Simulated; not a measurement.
# B: from a guess to a relaxed structure, part 2 of 2

Where does this trial cell of B go when cell and atoms are let free?

DFT PBE, scalar-relativistic, plane waves, PAW.

## (4) Relaxation on the finer mesh

The end of the coarse run is made exact in the group found at a tolerance of 0.06 Å and reduced to its primitive cell, now 1 atoms.

input.yaml

```yaml
crystal:
  lattice:
    - [-1.0273126151, 1.0273126151, 1.3981797841]
    - [1.0273126151, -1.0273126151, 1.3981797841]
    - [1.0273126151, 1.0273126151, -1.3981797841]
  atoms:
    - { symbol: B, position: [0.0, 0.0, 0.0] }
basis:
  ecutwfc: 420
kpoints:
  mp_grid: { grid: [38, 38, 38] }
hamiltonian:
  xc: pbe
scf:
  occupations: { method: gaussian, width: 0.1 }
output:
  forces: true
  stress: true
  eigenvalues: true
  write_density: true
  write_potential: true
  elf: true
  volumetric_format: npy
relax:
  adjacent_minimum: "off"
  f_tol: 0.01
  max_steps: 80
  cell: { stress_tol: 0.05 }
```

Command:

```bash
> dft run input.yaml --threads 1 --pin off --max-ram 2560MiB --backend cpu --events-out ev --progress --plain --runs-dir out
```

The program printed (excerpt; [...] marks lines left out):

```text
Warning: RAYON_NUM_THREADS=1 ignored (pool sized by the plan → 1); use --threads N
[...]
Pseudopotentials: kind: paw
Pseudopotential: B, paw, valence charge 3, recommended cutoff 420 eV (normal), B.paw
Functional definition: PBE
[...]
Crystal: 1 atoms, lattice volume = 5.902 Å³
Basis set: ecut = 420 eV, 113 PW (Γ), exchange–correlation on 30×30×30 points (8 copies of the dense FFT grid, shifted against one another)
Bands: 6, of which v1, the nominal top of the filled ones, is band 2 counted from 1 (1 counted from 0)
Symmetry: 16 space group operations
Space group: I4/mmm (ITA 139), of the structure as read, at distance tolerance 1.8e-5 Å
k-points: 3910 of 54872
[...]
SCF iter   1: F=—  HF=-154.554970 eV  |F-HF|=—  |Δ(HF+E_count)|=         —  Δρ=3.17e-3  dr2=2.30e-4  ethr=1.77e-3  ⟨swp⟩=4.5  Hψ=173774  notcnv=0
[...]
E sigma→0 (E₀):  -154.558396 eV
Entropy (-TS):   -0.000976 eV (-0.976 meV/atom)
Fermi energy:    14.484716 eV
[...]
--- Forces (eV/Å), atoms counted from 1 ---
  atom   1  B      0.00000000     0.00000000     0.00000000
[...]
--- Stress (GPa, compression-positive) ---
        0.002410       0.000000      -0.000000
        0.000000       0.002410      -0.000000
        0.000000       0.000000       0.019030
  P = ⅓ Tr σ = 0.0080 GPa (0.080 kbar)
--- Band table (eV; the first three rows and the last of 3910) ---
  k-point 0: bands = ["-4.7278", "30.4486", "30.4547", "30.4547", "46.8277", "46.8277"]
[...]
--- Relaxed structure (5 steps of the walk, 5 accepted, 2 SCFs on fresh bases) ---
  F+E_penalty+E_count = -154.55888454 eV   max|allowed force component| = 0.000e0 eV/Å   (the final SCF, on the basis selected at the relaxed cell)
  cell:  # Å, volume = 5.8869 Å³
    - [-1.0181280321651873, 1.0181280321651873, 1.419779007157658]
    - [1.0181280321651873, -1.0181280321651873, 1.419779007157658]
    - [1.0181280321651873, 1.0181280321651873, -1.419779007157658]
  atoms:
    - { symbol: B, position: [0.0, 0.0, 0.0] }
```

Run time: 2.7 min. Hardware: 1 thread of Arm Neoverse N1, shared host; peak memory 0.59 GiB.

The steps of the relaxation:

| step | E - E(step 1) (eV/cell) | largest force component (eV/Å) | pressure (GPa) | volume (Å³) |
| --- | --- | --- | --- | --- |
| 1 | 0.0000 | 0.0000 | -0.29 | 5.90 |
| 2 | -0.0038 | 0.0000 | -0.44 | 5.90 |
| 3 | -0.0039 | 0.0000 | -0.19 | 5.89 |
| 4 | -0.0039 | 0.0000 | -0.02 | 5.89 |
| 5 | -0.0039 | 0.0000 | -0.02 | 5.89 |
| 6 | -0.0039 | 0.0000 | 0.01 | 5.89 |
| 7 | -0.0039 | 0.0000 | 0.01 | 5.89 |

Step 1 is the start. Steps 5, 7 each repeat the geometry before them on a plane-wave basis chosen anew, so the energy can jump there without any move.

Lengths and angles in the start's conventional setting:

|  | before | after | change |
| --- | --- | --- | --- |
| a (Å) | 2.055 | 2.036 | -0.9 % |
| b (Å) | 2.055 | 2.036 | -0.9 % |
| c (Å) | 2.796 | 2.840 | +1.5 % |
| volume (Å³/atom) | 5.90 | 5.89 | -0.3 % |
| shortest distance (Å) | 2.016 | 2.022 | +0.3 % |
| space group (0.01 Å) | I4/mmm | I4/mmm | same |

Forces and stress were held to the start's 16 operations: a distortion of lower symmetry was not tested.

The maps below are laid out on this run's own conventional cell (a, b, c = 2.036, 2.036, 2.840 Å).

Density in a lattice plane of the grid's cell (edges 2.04 and 2.84 Å, at 0.000 of the third edge), which holds B.

Ten even steps from '0' (0.22 e/Å³) to '9' (0.66 e/Å³):
```
246999876667899964
678999876667899987
999998766666789999
999987666566678999
777766665556666777
555555555555555555
333444555655544433
222334556665543322
111234456665443211
011233456665433211
111234456665443211
222334556665543322
333444555655544433
555555555555555555
777766665556666777
999987666566678999
999998766666789999
678999876667899987
246999876667899964
024899876667899842
```
Columns run along the first of these edges and rows up along the second, over one cell in 18 and 20 even steps from the bottom left corner. Atoms in the plane (fractional): B at (0.00, 0.00).

ELF in the same plane.

Values, 12 rows by 8 columns:
```
0.05 0.16 0.49 0.61 0.60 0.61 0.49 0.16
0.30 0.42 0.60 0.62 0.59 0.62 0.60 0.42
0.50 0.54 0.59 0.60 0.59 0.60 0.59 0.54
0.36 0.40 0.48 0.56 0.59 0.56 0.48 0.40
0.20 0.25 0.38 0.53 0.60 0.53 0.38 0.25
0.13 0.19 0.35 0.52 0.60 0.52 0.35 0.19
0.20 0.25 0.38 0.53 0.60 0.53 0.38 0.25
0.36 0.40 0.48 0.56 0.59 0.56 0.48 0.40
0.50 0.54 0.59 0.60 0.59 0.60 0.59 0.54
0.30 0.42 0.60 0.62 0.59 0.62 0.60 0.42
0.05 0.16 0.49 0.61 0.60 0.61 0.49 0.16
0.01 0.05 0.39 0.59 0.60 0.59 0.39 0.05
```
Columns run along the first of these edges and rows up along the second, over one cell in 8 and 12 even steps from the bottom left corner. Atoms in the plane (fractional): B at (0.00, 0.00).

Both are smooth fields of the valence electrons: close to the nuclei they are not physical.

Maxima of ELF outside the ion cores: 0.63 beside B, off the lines to its neighbours, 0.9 Å from B.

## (5) Changed: mixing.algorithm msr1, mixing.beta 0.05

input.yaml

```yaml
crystal:
  lattice:
    - [-1.0181280322, 1.0181280322, 1.4197790072]
    - [1.0181280322, -1.0181280322, 1.4197790072]
    - [1.0181280322, 1.0181280322, -1.4197790072]
  atoms:
    - { symbol: B, position: [0.0, 0.0, 0.0] }
basis:
  ecutwfc: 420
kpoints:
  mp_grid: { grid: [38, 38, 38] }
hamiltonian:
  xc: pbe
scf:
  occupations: { method: gaussian, width: 0.1 }
  mixing: { algorithm: msr1, beta: 0.05 }
output:
  forces: true
  eigenvalues: true
  stress: true
```

Command:

```bash
> dft run input.yaml --threads 1 --pin off --max-ram 2560MiB --backend cpu --events-out ev --progress --plain --runs-dir out
```

The program printed (excerpt; [...] marks lines left out):

```text
Warning: RAYON_NUM_THREADS=1 ignored (pool sized by the plan → 1); use --threads N
[...]
Pseudopotentials: kind: paw
Pseudopotential: B, paw, valence charge 3, recommended cutoff 420 eV (normal), B.paw
Functional definition: PBE
[...]
Crystal: 1 atoms, lattice volume = 5.887 Å³
Basis set: ecut = 420 eV, 113 PW (Γ), exchange–correlation on 30×30×30 points (8 copies of the dense FFT grid, shifted against one another)
Bands: 6, of which v1, the nominal top of the filled ones, is band 2 counted from 1 (1 counted from 0)
Symmetry: 16 space group operations
Space group: I4/mmm (ITA 139), of the structure as read, at distance tolerance 1.8e-5 Å
k-points: 3910 of 54872
[...]
SCF iter   1: F=—  HF=-154.558871 eV  |F-HF|=—  |Δ(HF+E_count)|=         —  Δρ=3.54e-3  dr2=3.06e-4  ethr=1.77e-3  ⟨swp⟩=4.5  Hψ=173457  notcnv=0
[...]
SCF iter   6: F=-154.558885 eV  HF=-154.558885 eV  |F-HF|=6.71e-10  |Δ(HF+E_count)|=   6.16e-8  Δρ=1.03e-5  dr2=1.90e-9  ethr=3.33e-9  ⟨swp⟩=3.5  Hψ=84095  notcnv=0
[...]
SCF converged after 6 iterations
Free energy (F): -154.558885 eV
[...]
E sigma→0 (E₀):  -154.558396 eV
Entropy (-TS):   -0.000976 eV (-0.976 meV/atom)
Fermi energy:    14.484732 eV
[...]
--- Forces (eV/Å), atoms counted from 1 ---
  atom   1  B      0.00000000     0.00000000    -0.00000000
[...]
--- Stress (GPa, compression-positive) ---
        0.002784      -0.000000      -0.000000
       -0.000000       0.002784       0.000000
       -0.000000       0.000000       0.019322
  P = ⅓ Tr σ = 0.0083 GPa (0.083 kbar)
--- Band table (eV; the first three rows and the last of 3910) ---
  k-point 0: bands = ["-4.7278", "30.4486", "30.4547", "30.4547", "46.8277", "46.8277"]
[...]
```

Run time: 19 s. Hardware: 1 thread of Arm Neoverse N1, shared host; peak memory 0.51 GiB.

```tsv
run	ending	energy change	pressure (GPa)	gap (eV)	force (eV/Å)	cycles	time
step 4	converged	0	0.0	0.00	0.00	-	2.7 min
variant	converged	0.0 meV/atom	0.0	0.00	0.00	6	19 s
```

Same state: the changed mixing leaves the energy within 0.5 meV/atom.

## (6) Outcome

What follows sums up all 2 parts. Changes of volume or cell count from the first structure of part 1.

| quantity | value |
| --- | --- |
| symmetry at the end (tolerance 0.05 Å) | space group I4/mmm (No. 139) |
| conventional cell | a = 2.036 Å, b = 2.036 Å, c = 2.840 Å, α = 90.00°, β = 90.00°, γ = 90.00° |
| volume | 5.89 Å³/atom |
| energy over the standard state | +1.36 eV/atom |
| gap on the mesh | none (metal) |

**Reading.** The symmetry goes from space group P4/mmm (No. 123) to space group I4/mmm (No. 139), and the volume per atom shrinks by 23.6 % from the first guess. It lies above the element's standard state, so it is metastable at best. No finished test with a distortion of lower symmetry is shown, so the end may be a saddle point.
